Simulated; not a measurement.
# ScH5: one candidate of a structure search, part 2 of 2

Aim: relax a trial structure of ScH5 and see where it ends.

DFT PBE, scalar-relativistic, plane waves, PAW. The steps go on from the part before.

## 4. Full relaxation

The end of the coarse run is made exact in the group found at a tolerance of 0.06 Å and reduced to its primitive cell.

input.yaml

```yaml
crystal:
  lattice:
    - [1.8308957436, 1.0570681504, 3.1460222992]
    - [-1.8308957436, 1.0570681504, 3.1460222992]
    - [0.0, -2.1141363009, 3.1460222992]
  atoms:
    - { symbol: Sc, position: [0.5, 0.5, 0.5] }
    - { symbol: H, position: [0.3035180468, 0.0, 0.6964819532] }
    - { symbol: H, position: [0.6964819532, 0.3035180468, 0.0] }
    - { symbol: H, position: [0.0, 0.6964819532, 0.3035180468] }
    - { symbol: H, position: [0.0991862882, 0.0991862882, 0.0991862882] }
    - { symbol: H, position: [0.9008137118, 0.9008137118, 0.9008137118] }
basis:
  ecutwfc: 420
kpoints:
  mp_grid: { grid: [12, 12, 12] }
hamiltonian:
  xc: pbe
scf:
  occupations: { method: gaussian, width: 0.02 }
output:
  forces: true
  stress: true
  eigenvalues: true
  write_density: true
  write_potential: true
  elf: true
  volumetric_format: npy
relax:
  adjacent_minimum: "off"
  f_tol: 0.01
  max_steps: 80
  cell: { stress_tol: 0.05 }
```

Started as:

```
$ dft run input.yaml --threads 1 --pin off --max-ram 2560MiB --backend cpu --events-out ev --progress --plain --runs-dir out
```

What it wrote:

```text
Warning: RAYON_NUM_THREADS=1 ignored (pool sized by the plan → 1); use --threads N
Engine: dft, x86_64-unknown-linux-gnu
Pseudopotentials: kind: paw
Pseudopotential: Sc, paw, valence charge 11, recommended cutoff 420 eV (normal), Sc.paw
Pseudopotential: H, paw, valence charge 1, recommended cutoff 420 eV (normal), H.paw
Functional definition: PBE
  parameter kappa = 0.804
  parameter beta = 0.06672455060314922
  exchange = pbe_x(kappa = kappa, mu = beta*pi^2/3)
  correlation = pbe_c(beta = beta)
Crystal: 6 atoms, lattice volume = 36.533 Å³
Basis set: ecut = 420 eV, 701 PW (Γ), exchange–correlation on 54×54×54 points (8 copies of the dense FFT grid, shifted against one another)
Bands: 14, of which v1, the nominal top of the filled ones, is band 8 counted from 1 (7 counted from 0)
Symmetry: 6 space group operations
Space group: R32 (ITA 155), of the structure as read, at distance tolerance 3.3e-5 Å
k-points: 189 of 1728 (time reversal used)
Non-local potential: Sc, projectors of the file, l = 0: 3, l = 1: 2, l = 2: 3, l = 3: 1
Non-local potential: H, projectors of the file, l = 0: 2, l = 1: 1
PAW form: soft (Blöchl's): semilocal exchange-correlation on the pseudo side does not see the compensation charge
PAW one-centre angular grid: Sc, 590 points (default); XC on 64 Gauss nodes
PAW one-centre angular grid: H, 110 points (default); XC on 64 Gauss nodes
Initial density: superposition of atomic densities (neutral atoms: chi_scale 0, normalization atom), corrected by the library's trained network
Initial wavefunctions: pseudopotential atomic-orbital guess
Functional: x = pbe(κ = 0.804, μ = 0.2195149727645171), c = pbe(β = 0.06672455060314922)
SCF iter   1: F=—  HF=-2214.218950 eV  |F-HF|=—  |Δ(HF+E_count)|=         —  Δρ=9.12e-3  dr2=2.60e-2  ethr=1.77e-3  ⟨swp⟩=4.3  Hψ=11933  notcnv=0
preconditioner: auto → none  [insulator: Δε(μ)=0.323 eV  Ē_g=8.227 eV  σ=0.020 eV  W_gap=1.00  n_scr=8 (ndim 8)  ℏωp=17.4 eV  f_vac=0.000  D(μ)=0.00/eV (n_scr^D=0)  ε∞_Penn≈5.5]
SCF iter   2: F=—  HF=-2214.216178 eV  |F-HF|=—  |Δ(HF+E_count)|=   2.77e-3  Δρ=4.28e-3  dr2=4.98e-3  ethr=1.62e-4  ⟨swp⟩=1.0  Hψ=4166  notcnv=0  defer=158
SCF iter   3: F=—  HF=-2214.216259 eV  |F-HF|=—  |Δ(HF+E_count)|=   8.03e-5  Δρ=4.21e-4  dr2=3.72e-5  ethr=3.11e-5  ⟨swp⟩=2.4  Hψ=3882  notcnv=0  defer=219
SCF iter   4: F=—  HF=-2214.216273 eV  |F-HF|=—  |Δ(HF+E_count)|=   1.43e-5  Δρ=2.98e-5  dr2=1.89e-7  ethr=2.32e-7  ⟨swp⟩=2.2  Hψ=3069  notcnv=0  defer=219
iter 5 did not close the SCF: its close was put off for the readings that it lacked (scf_convergence_deferred on its scf_iter line)
SCF iter   5: F=-2214.216273 eV  HF=-2214.216273 eV  |F-HF|=6.90e-9  |Δ(HF+E_count)|=   2.04e-7  Δρ=4.99e-6  dr2=3.41e-9  ethr=1.18e-9  ⟨swp⟩=2.2  Hψ=3437  notcnv=0  defer=219
SCF iter   6: F=-2214.216273 eV  HF=-2214.216273 eV  |F-HF|=1.77e-11  |Δ(HF+E_count)|=   7.62e-9  Δρ=2.92e-7  dr2=1.32e-11  ethr=2.13e-11  ⟨swp⟩=7.0  Hψ=13165  notcnv=0
SCF 1 converged in 6 iterations: F = -2214.216273 eV  dr2 = 1.32e-11
relax step   1: F+E_penalty+E_count = -2214.21627313 eV  Δ(F+E_penalty+E_count) = +0.000e0 eV  max|allowed force component| = 2.255e-3 eV/Å  Δτ_max = 0.0000 Å  P = -0.110 GPa  Ω = 36.533 Å³  (6 SCF iters, accepted)
Crystal: 6 atoms, lattice volume = 36.410 Å³
Basis set: ecut = 420 eV, 689 PW (Γ), exchange–correlation on 54×54×54 points (8 copies of the dense FFT grid, shifted against one another)
Initial density: handed on by an earlier stage of this run
Initial wavefunctions: those handed on with the density
iter 1 solved again at ethr=2.94e-7 eV; its pass at ethr=3.10e-3 eV (dr2=4.70e-5 eV) is discarded
SCF iter   1: F=—  HF=-2214.216343 eV  |F-HF|=—  |Δ(HF+E_count)|=         —  Δρ=3.72e-4  dr2=4.78e-5  ethr=2.94e-7  ⟨swp⟩=2.0  Hψ=14580  notcnv=0
preconditioner: auto → none  [insulator: Δε(μ)=0.318 eV  Ē_g=8.202 eV  σ=0.020 eV  W_gap=1.00  n_scr=8 (ndim 8)  ℏωp=17.4 eV  f_vac=0.000  D(μ)=0.00/eV (n_scr^D=0)  ε∞_Penn≈5.5]
SCF iter   2: F=—  HF=-2214.216331 eV  |F-HF|=—  |Δ(HF+E_count)|=   1.17e-5  Δρ=1.58e-4  dr2=6.95e-6  ethr=2.94e-7  ⟨swp⟩=1.7  Hψ=3146  notcnv=0
SCF iter   3: F=—  HF=-2214.216330 eV  |F-HF|=—  |Δ(HF+E_count)|=   1.21e-6  Δρ=2.15e-5  dr2=8.19e-8  ethr=4.34e-8  ⟨swp⟩=2.1  Hψ=3255  notcnv=0
iter 4 did not close the SCF: its close was put off for the readings that it lacked (scf_convergence_deferred on its scf_iter line)
SCF iter   4: F=-2214.216330 eV  HF=-2214.216330 eV  |F-HF|=3.50e-11  |Δ(HF+E_count)|=   3.33e-8  Δρ=1.62e-6  dr2=6.23e-10  ethr=5.12e-10  ⟨swp⟩=2.1  Hψ=3333  notcnv=0
iter 5 did not close the SCF: its close was put off for the readings that it lacked (scf_convergence_deferred on its scf_iter line)
SCF iter   5: F=-2214.216330 eV  HF=-2214.216330 eV  |F-HF|=1.09e-11  |Δ(HF+E_count)|=  2.24e-10  Δρ=2.20e-7  dr2=6.34e-12  ethr=3.90e-12  ⟨swp⟩=2.8  Hψ=4059  notcnv=0
SCF iter   6: F=-2214.216330 eV  HF=-2214.216330 eV  |F-HF|=4.55e-13  |Δ(HF+E_count)|=  1.14e-11  Δρ=1.82e-8  dr2=7.40e-14  ethr=1.00e-12  ⟨swp⟩=3.0  Hψ=9079  notcnv=0
SCF 2 converged in 6 iterations: F = -2214.216330 eV  dr2 = 7.40e-14
relax step   2: F+E_penalty+E_count = -2214.21632978 eV  Δ(F+E_penalty+E_count) = -5.664e-5 eV  max|allowed force component| = 2.278e-2 eV/Å  Δτ_max = 0.0029 Å  P = +0.160 GPa  Ω = 36.410 Å³  energy of the carried Pulay correction = +2.195e-4 eV  (6 SCF iters, rejected (line search))
Crystal: 6 atoms, lattice volume = 36.493 Å³
iter 1 solved again at ethr=1.53e-7 eV; its pass at ethr=3.10e-3 eV (dr2=2.44e-5 eV) is discarded
SCF iter   1: F=—  HF=-2214.216375 eV  |F-HF|=—  |Δ(HF+E_count)|=         —  Δρ=2.74e-4  dr2=2.48e-5  ethr=1.53e-7  ⟨swp⟩=2.0  Hψ=14623  notcnv=0
preconditioner: auto → none  [insulator: Δε(μ)=0.315 eV  Ē_g=8.183 eV  σ=0.020 eV  W_gap=1.00  n_scr=8 (ndim 8)  ℏωp=17.4 eV  f_vac=0.000  D(μ)=0.00/eV (n_scr^D=0)  ε∞_Penn≈5.5]
SCF iter   2: F=—  HF=-2214.216369 eV  |F-HF|=—  |Δ(HF+E_count)|=   5.80e-6  Δρ=1.17e-4  dr2=3.52e-6  ethr=1.53e-7  ⟨swp⟩=1.6  Hψ=3119  notcnv=0
SCF iter   3: F=—  HF=-2214.216368 eV  |F-HF|=—  |Δ(HF+E_count)|=   5.95e-7  Δρ=1.63e-5  dr2=4.03e-8  ethr=2.20e-8  ⟨swp⟩=2.1  Hψ=3268  notcnv=0
SCF iter   4: F=—  HF=-2214.216368 eV  |F-HF|=—  |Δ(HF+E_count)|=   1.78e-8  Δρ=1.19e-6  dr2=3.24e-10  ethr=2.52e-10  ⟨swp⟩=2.1  Hψ=3354  notcnv=0
iter 5 did not close the SCF: its close was put off for the readings that it lacked (scf_convergence_deferred on its scf_iter line)
SCF iter   5: F=-2214.216368 eV  HF=-2214.216368 eV  |F-HF|=5.00e-12  |Δ(HF+E_count)|=  1.08e-10  Δρ=1.63e-7  dr2=3.53e-12  ethr=2.03e-12  ⟨swp⟩=2.8  Hψ=4081  notcnv=0
SCF iter   6: F=-2214.216368 eV  HF=-2214.216368 eV  |F-HF|=4.55e-13  |Δ(HF+E_count)|=  5.91e-12  Δρ=1.32e-8  dr2=4.18e-14  ethr=1.00e-12  ⟨swp⟩=3.0  Hψ=8417  notcnv=0
SCF 3 converged in 6 iterations: F = -2214.216368 eV  dr2 = 4.18e-14
relax step   3: F+E_penalty+E_count = -2214.21636838 eV  Δ(F+E_penalty+E_count) = -9.525e-5 eV  max|allowed force component| = 2.593e-3 eV/Å  Δτ_max = 0.0009 Å  P = -0.018 GPa  Ω = 36.493 Å³  energy of the carried Pulay correction = +7.115e-5 eV  (6 SCF iters, accepted)
Initial wavefunctions: pseudopotential atomic-orbital guess (no wavefunctions were taken with the density)
iter 1 solved again at ethr=3.75e-9 eV; its pass at ethr=3.10e-3 eV (dr2=6.01e-7 eV) is discarded
SCF iter   1: F=—  HF=-2214.216295 eV  |F-HF|=—  |Δ(HF+E_count)|=         —  Δρ=5.42e-6  dr2=1.19e-9  ethr=3.75e-9  ⟨swp⟩=3.0  Hψ=19850  notcnv=0
preconditioner: auto → none  [insulator: Δε(μ)=0.315 eV  Ē_g=8.185 eV  σ=0.020 eV  W_gap=1.00  n_scr=8 (ndim 8)  ℏωp=17.4 eV  f_vac=0.000  D(μ)=0.00/eV (n_scr^D=0)  ε∞_Penn≈5.5]
SCF iter   2: F=—  HF=-2214.216295 eV  |F-HF|=—  |Δ(HF+E_count)|=   1.57e-7  Δρ=2.74e-6  dr2=2.81e-10  ethr=7.44e-12  ⟨swp⟩=2.0  Hψ=3851  notcnv=0
iter 3 did not close the SCF: its close was put off for the readings that it lacked (scf_convergence_deferred on its scf_iter line)
SCF iter   3: F=-2214.216295 eV  HF=-2214.216295 eV  |F-HF|=2.73e-12  |Δ(HF+E_count)|=   2.04e-9  Δρ=1.10e-7  dr2=8.18e-13  ethr=1.76e-12  ⟨swp⟩=2.0  Hψ=3402  notcnv=0
iter 4 did not close the SCF: its close was put off for the readings that it lacked (scf_convergence_deferred on its scf_iter line)
SCF iter   4: F=-2214.216295 eV  HF=-2214.216295 eV  |F-HF|=9.09e-13  |Δ(HF+E_count)|=  2.73e-12  Δρ=1.53e-8  dr2=2.43e-14  ethr=1.00e-12  ⟨swp⟩=1.0  Hψ=2646  notcnv=0
iter 5 did not close the SCF: its close was put off for the readings that it lacked (scf_convergence_deferred on its scf_iter line)
SCF iter   5: F=-2214.216295 eV  HF=-2214.216295 eV  |F-HF|=0.00e0  |Δ(HF+E_count)|=    0.00e0  Δρ=1.20e-9  dr2=2.71e-16  ethr=1.00e-12  ⟨swp⟩=1.0  Hψ=2646  notcnv=0
iter 6 did not close the SCF: its close was put off for the readings that it lacked (scf_convergence_deferred on its scf_iter line)
SCF iter   6: F=-2214.216295 eV  HF=-2214.216295 eV  |F-HF|=4.55e-13  |Δ(HF+E_count)|=  9.09e-13  Δρ=2.55e-10  dr2=1.38e-17  ethr=1.00e-12  ⟨swp⟩=1.0  Hψ=2646  notcnv=0
SCF iter   7: F=-2214.216295 eV  HF=-2214.216295 eV  |F-HF|=0.00e0  |Δ(HF+E_count)|=  9.09e-13  Δρ=7.97e-11  dr2=1.25e-18  ethr=1.00e-12  ⟨swp⟩=1.0  Hψ=6048  notcnv=0
SCF 4 converged in 7 iterations: F = -2214.216295 eV  dr2 = 1.25e-18
relax step   4: F+E_penalty+E_count = -2214.21629524 eV  Δ(F+E_penalty+E_count) = +7.314e-5 eV  max|allowed force component| = 2.611e-3 eV/Å  Δτ_max = 0.0000 Å  P = -0.019 GPa  Ω = 36.493 Å³  stress off target by 2.06e-2 GPa  SCF on the basis re-selected at this cell (its energy is not comparable with the rows above)  (7 SCF iters)
basis re-selected at this cell: Δ(F+E_penalty+E_count) = +7.314e-5 eV, ΔP = -0.001 GPa vs the last step (what re-selecting the basis moved, of the pressure what is left beyond the Pulay correction that the steps carried, after the strain that the cell walked since its last selection, with what the two solves' SCF thresholds leave and, on support functions, any second-order correction that the steps lacked; it is no measure of the basis error at this ecutwfc). This SCF's stress stands 2.06e-2 GPa from its target on what of the cell is left free (relax.cell.stress_tol is 5.00e-2 GPa) and its largest allowed force component is 2.61e-3 eV/Å (relax.f_tol is 1.00e-2 eV/Å): within both
SCF converged after 7 iterations
Free energy (F): -2214.216295 eV
Harris-Foulkes:  -2214.216295 eV  (|F-HF|=0.00e0)
Internal energy: -2214.216295 eV  (E = F + TS)
E sigma→0 (E₀):  -2214.216295 eV
Fermi energy:    6.713789 eV
--- Per-component energies (eV) ---
  E_band       = -186.357369
  E_kinetic    = 329.723814
  E_local      = -895.021959  (includes V_loc(G=0)·N_el)
  E_nonlocal   = 87.266128
  E_hartree    = 299.436950
  E_xc         = -150.581107
  E_vxc        = -189.272183  (∫ρ·V_xc dr)
  E_paw        = -957.077094  (= ΣΔE_a)
  E_vpaw       = -117.921732  (= ΣTr[D̂ρ^β])
  E_aug_tail   = -0.005336  (compensation charges beyond the density's cutoff)
  E_ewald      = -927.957691
  E_smearing   = -0.000000  (= −TS)
  E_closure    = -0.000000  (closes the sum)
  Σ components = -2214.216295   (vs F -2214.216295, Δ=0.00e0)
--- Forces (eV/Å), atoms counted from 1 ---
  atom   1  Sc     0.00000000    -0.00000000     0.00000000
  atom   2  H      0.00087706     0.00151912     0.00000000
  atom   3  H     -0.00175413     0.00000000     0.00000000
  atom   4  H      0.00087706    -0.00151912    -0.00000000
  atom   5  H      0.00000000    -0.00000000     0.00261094
  atom   6  H      0.00000000     0.00000000    -0.00261094
  max |Σ_I F_I| component: 8.70e-17 eV/Å
--- Stress (GPa, compression-positive) ---
       -0.020619      -0.000000      -0.000000
       -0.000000      -0.020619      -0.000000
       -0.000000      -0.000000      -0.017201
  P = ⅓ Tr σ = -0.0195 GPa (-0.195 kbar)
--- Band table (eV; the first three rows and the last of 189) ---
  k-point 0: bands = ["-42.0646", "-20.6646", "-20.6646", "-20.6148", "-3.8309", "6.3378", "6.4091", "6.4091", "7.4933", "8.9257", "8.9257", "11.4114", "11.4114", "14.2176"]
  k-point 1: bands = ["-42.0636", "-20.6748", "-20.6659", "-20.6166", "-3.7202", "5.9660", "6.2437", "6.5561", "7.1103", "8.9391", "9.4730", "11.1487", "11.6475", "14.6344"]
  k-point 2: bands = ["-42.0610", "-20.7028", "-20.6696", "-20.6207", "-3.3956", "5.2243", "5.8688", "6.0420", "7.2619", "9.0583", "10.1869", "11.0642", "12.0936", "14.9978"]
  k-point 188: bands = ["-42.0533", "-20.7635", "-20.6797", "-20.6797", "-1.4926", "1.4958", "5.9055", "5.9055", "8.7403", "9.8771", "9.8771", "10.4720", "11.9211", "11.9211"]
--- Relaxed structure (3 steps of the walk, 2 accepted, 1 SCFs on fresh bases) ---
  F+E_penalty+E_count = -2214.21629524 eV   max|allowed force component| = 2.611e-3 eV/Å   (the final SCF, on the basis selected at the relaxed cell)
  cell:  # Å, volume = 36.4925 Å³
    - [1.8296508902458934, 1.056349433989834, 3.146857187251838]
    - [-1.8296508902458934, 1.056349433989834, 3.146857187251838]
    - [1.521695721807474e-35, -2.1126988680296814, 3.1468571872350495]
  atoms:
    - { symbol: Sc, position: [0.5000000000000001, 0.5000000000000001, 0.5] }
    - { symbol: H, position: [0.30348921829900566, -5.551115123125783e-17, 0.6965107817009943] }
    - { symbol: H, position: [0.6965107817009943, 0.30348921829900577, 0.0] }
    - { symbol: H, position: [5.551115123125783e-17, 0.6965107817009943, 0.3034892182990057] }
    - { symbol: H, position: [0.09908913933801684, 0.09908913933801684, 0.09908913933801684] }
    - { symbol: H, position: [0.9009108606619831, 0.9009108606619831, 0.9009108606619832] }
```

Run time: 92 s. Hardware: 1 thread of Intel Xeon at 2.50GHz (Skylake/Cascade Lake), shared host; peak memory 0.46 GiB.

Relaxation path:

```
step  E - E(step 1) (eV/cell)  largest force component (eV/Å)  pressure (GPa)  volume (Å³)
   1                   0.0000                          0.0023           -0.11        36.53
   2                  -0.0001                          0.0228            0.16        36.41
   3                  -0.0001                          0.0026           -0.02        36.49
   4                   0.0000                          0.0026           -0.02        36.49
```

Step 1 is the start. Step 4 repeats the geometry before it on a plane-wave basis chosen anew for that cell, so its energy need not be comparable with the rows above. Step 2 was tried and not accepted.

Lengths and angles in the start's conventional setting:

|  | before | after | change |
| --- | --- | --- | --- |
| a (Å) | 3.662 | 3.659 | -0.1 % |
| b (Å) | 3.662 | 3.659 | -0.1 % |
| c (Å) | 9.438 | 9.441 | 0.0 % |
| volume (Å³/atom) | 6.09 | 6.08 | -0.1 % |
| shortest distance (Å) | 1.453 | 1.452 | -0.1 % |
| space group (0.01 Å) | R32 | R32 | same |

Forces and stress were held to the start's 6 operations: a distortion of lower symmetry was not tested.

The maps below are laid out on this run's own conventional cell (a, b, c = 3.659, 3.659, 9.441 Å).

Density in a lattice plane of the grid's cell (edges 3.66 and 9.44 Å, at 0.000 of the third edge), which holds Sc and H.

Ten even steps from '0' (0.08 e/Å³) to '9' (7.35 e/Å³):
```
0000000000
2000000000
0000000000
0000000000
0000000000
0000000000
0000001100
0000000000
6410000014
9820000028
6410000014
0000000000
0000001100
0000000000
0000000000
0000000000
0000000000
2000000000
0000000000
0000000200
```
Columns run along the first of these edges and rows up along the second, over one cell in 10 and 20 even steps from the bottom left corner. Atoms in the plane (fractional): Sc at (1.00, 0.50), H at (0.64, 0.67), H at (0.70, 0.00), H at (0.67, 0.33), H at (1.00, 0.10), H at (1.00, 0.90).

ELF in the same plane.

Ten even steps from '0' (0.04) to '9' (1.00):
```
6520048965
9950001369
9940000048
3200000012
0000024531
1110169983
0010179982
2100147721
6730122037
0560010055
6730122037
2100147721
0010179982
1110169983
0000024531
3200000012
9940000048
9950001369
6520048965
0000179982
```
Columns run along the first of these edges and rows up along the second, over one cell in 10 and 20 even steps from the bottom left corner. Atoms in the plane (fractional): Sc at (1.00, 0.50), H at (0.64, 0.67), H at (0.70, 0.00), H at (0.67, 0.33), H at (1.00, 0.10), H at (1.00, 0.90).

Both are smooth fields of the valence electrons: close to the nuclei they are not physical.

The highest ELF values outside the cores: 1.00 at H.

## 5. Relaxation repeated from the relaxed cell

input.yaml

```yaml
crystal:
  lattice:
    - [1.8296508902, 1.056349434, 3.1468571873]
    - [-1.8296508902, 1.056349434, 3.1468571873]
    - [0.0, -2.112698868, 3.1468571872]
  atoms:
    - { symbol: Sc, position: [0.5, 0.5, 0.5] }
    - { symbol: H, position: [0.3034892183, 0.0, 0.6965107817] }
    - { symbol: H, position: [0.6965107817, 0.3034892183, 0.0] }
    - { symbol: H, position: [0.0, 0.6965107817, 0.3034892183] }
    - { symbol: H, position: [0.0990891393, 0.0990891393, 0.0990891393] }
    - { symbol: H, position: [0.9009108607, 0.9009108607, 0.9009108607] }
basis:
  ecutwfc: 420
kpoints:
  mp_grid: { grid: [12, 12, 12] }
hamiltonian:
  xc: pbe
scf:
  occupations: { method: gaussian, width: 0.02 }
output:
  forces: true
  stress: true
  eigenvalues: true
relax:
  adjacent_minimum: "off"
  f_tol: 0.01
  max_steps: 80
  cell: { stress_tol: 0.05 }
```

Started as:

```
$ dft run input.yaml --threads 1 --pin off --max-ram 2560MiB --backend cpu --events-out ev --progress --plain --runs-dir out
```

What it wrote (excerpt; [...] marks lines left out):

```text
Warning: RAYON_NUM_THREADS=1 ignored (pool sized by the plan → 1); use --threads N
[...]
Pseudopotentials: kind: paw
Pseudopotential: Sc, paw, valence charge 11, recommended cutoff 420 eV (normal), Sc.paw
Pseudopotential: H, paw, valence charge 1, recommended cutoff 420 eV (normal), H.paw
Functional definition: PBE
[...]
Crystal: 6 atoms, lattice volume = 36.493 Å³
Basis set: ecut = 420 eV, 701 PW (Γ), exchange–correlation on 54×54×54 points (8 copies of the dense FFT grid, shifted against one another)
Bands: 14, of which v1, the nominal top of the filled ones, is band 8 counted from 1 (7 counted from 0)
Symmetry: 6 space group operations
Space group: R32 (ITA 155), of the structure as read, at distance tolerance 3.3e-5 Å
k-points: 189 of 1728 (time reversal used)
[...]
  k-point 0: bands = ["-42.0646", "-20.6646", "-20.6646", "-20.6148", "-3.8309", "6.3378", "6.4091", "6.4091", "7.4933", "8.9257", "8.9257", "11.4114", "11.4114", "14.2176"]
[...]
--- Relaxed structure (1 steps of the walk, 1 accepted, 1 SCFs on fresh bases) ---
  F+E_penalty+E_count = -2214.21629524 eV   max|allowed force component| = 2.611e-3 eV/Å   (the final SCF, on the basis selected at the relaxed cell)
  cell:  # Å, volume = 36.4925 Å³
    - [1.8296508902173132, 1.056349433940354, 3.1468571872833335]
    - [-1.8296508902173132, 1.056349433940354, 3.1468571872833335]
    - [0.0, -2.112698868029658, 3.1468571872333335]
  atoms:
    - { symbol: Sc, position: [0.5, 0.5, 0.5000000000000001] }
    - { symbol: H, position: [0.3034892183, -5.551115123125783e-17, 0.6965107817000002] }
    - { symbol: H, position: [0.6965107817, 0.3034892183000001, 5.551115123125783e-17] }
    - { symbol: H, position: [0.0, 0.6965107817, 0.30348921830000003] }
    - { symbol: H, position: [0.09908913930000002, 0.09908913930000002, 0.09908913930000003] }
    - { symbol: H, position: [0.9009108607000003, 0.9009108607000003, 0.9009108607000004] }
```

Wall time 42 s (1 thread of Intel Xeon at 2.50GHz (Skylake/Cascade Lake), shared host); peak memory 0.45 GiB.

The steps of the relaxation:

```csv
step,energy from step 1 (eV/cell),largest force component (eV/Å),pressure (GPa),volume (Å³)
1,0.0000,0.0026,-0.02,36.49
2,0.0000,0.0026,-0.02,36.49
```

Step 1 is the start. Step 2 repeats the geometry before it on a plane-wave basis chosen anew for that cell, so its energy need not be comparable with the rows above.

Lengths and angles in the start's conventional setting:

|  | before | after | change |
| --- | --- | --- | --- |
| a (Å) | 3.659 | 3.659 | 0.0 % |
| b (Å) | 3.659 | 3.659 | 0.0 % |
| c (Å) | 9.441 | 9.441 | 0.0 % |
| volume (Å³/atom) | 6.08 | 6.08 | 0.0 % |
| shortest distance (Å) | 1.452 | 1.452 | 0.0 % |
| space group (0.01 Å) | R32 | R32 | same |

Forces and stress were held to the start's 6 operations: a distortion of lower symmetry was not tested.

## 6. What came out

The summary covers parts 1 to 2. Changes of volume or cell count from the first structure of part 1.

| quantity | value |
| --- | --- |
| symmetry at the end (tolerance 0.02 Å) | space group R32 (No. 155) |
| conventional cell | a = 3.659 Å, b = 3.659 Å, c = 9.441 Å, α = 90.00°, β = 90.00°, γ = 120.00° |
| volume | 6.08 Å³/atom |
| energy over the elements (uncorrected; H, N, O, F and Cl as molecules) | +0.16 eV/atom |
| gap on the mesh | 0.32 eV |

The space group R32 (No. 155) is kept, and the volume per atom shrinks by 48.8 % from the first guess. The formation energy is positive, so the separate elements lie lower. No finished test with a distortion of lower symmetry is shown, so the end may be a saddle point.
